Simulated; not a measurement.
Crystal: TiCrP2.

```xyz
4
Lattice="3.4532 0.0000 0.0000 -1.7266 2.9906 0.0000 0.0000 0.0000 5.7477" Properties=species:S:1:pos:R:3 pbc="T T T"
Cr    0.0000    0.0000    2.8738
Ti    0.0000    0.0000    0.0000
P     1.7266    0.9969    4.2180
P     0.0000    1.9937    1.5297
```

The cell comes from a database or a generator and needn't be the stable form of this composition.

Alike in all runs: program unnamed; functional PBEsol; potentials or basis built-in PAW; cutoff 420 eV (not typed: the program's choice for these potentials); k mesh 9 × 9 × 5; occupations fermi-dirac, width 0.05 eV.

The same cell was started in several ways:

| start | free energy over the lowest (meV/atom) | net moment (μB) | site or absolute moments (μB) | gap |
| --- | --- | --- | --- | --- |
| collinear spin, random start of up to 2.72 μB | 0.0 | 2.36 | Cr +2.04; Ti +0.14; P -0.05 | none (metal or under the smearing width) |
| collinear spin, ferromagnetic start of up to 4.5 μB | 0.0 | 2.36 | Cr +2.04; Ti +0.14; P -0.05 | none (metal or under the smearing width) |
| collinear spin, ferrimagnetic start of up to 3 μB | 0.0 | 2.36 | Cr +2.04; Ti +0.14; P -0.05 | none (metal or under the smearing width) |
| no spin polarisation | 53.6 | - | - | none (metal or under the smearing width) |
| collinear spin, antiferromagnetic start of up to 3 μB | 0.0 | 2.36 | Cr +2.04; Ti +0.14; P -0.05 | none (metal or under the smearing width) |
| collinear spin, ferromagnetic start of up to 3 μB | 0.0 | 2.36 | Cr +2.04; Ti +0.14; P -0.05 | none (metal or under the smearing width) |

Allowing spin polarisation gains 54 meV/atom. A still lower state may exist.

Caveats: a cell with one magnetic atom can't hold antiferromagnetic order, which such compounds often take (some runs); the starting moments weren't kept (some runs).

Time and hardware: 6 timed runs behind this (PBEsol single point; inputs of 4 atoms) took 1.7 to 7 s of wall time each (median 6 s), on 2 threads of Arm Neoverse V2. Launch command: `dft run input.yaml --threads 2 --pin off --max-ram 5632MiB --backend cpu --events-out ev --progress --plain --runs-dir out`. The hosts were shared, and the program was a development build.
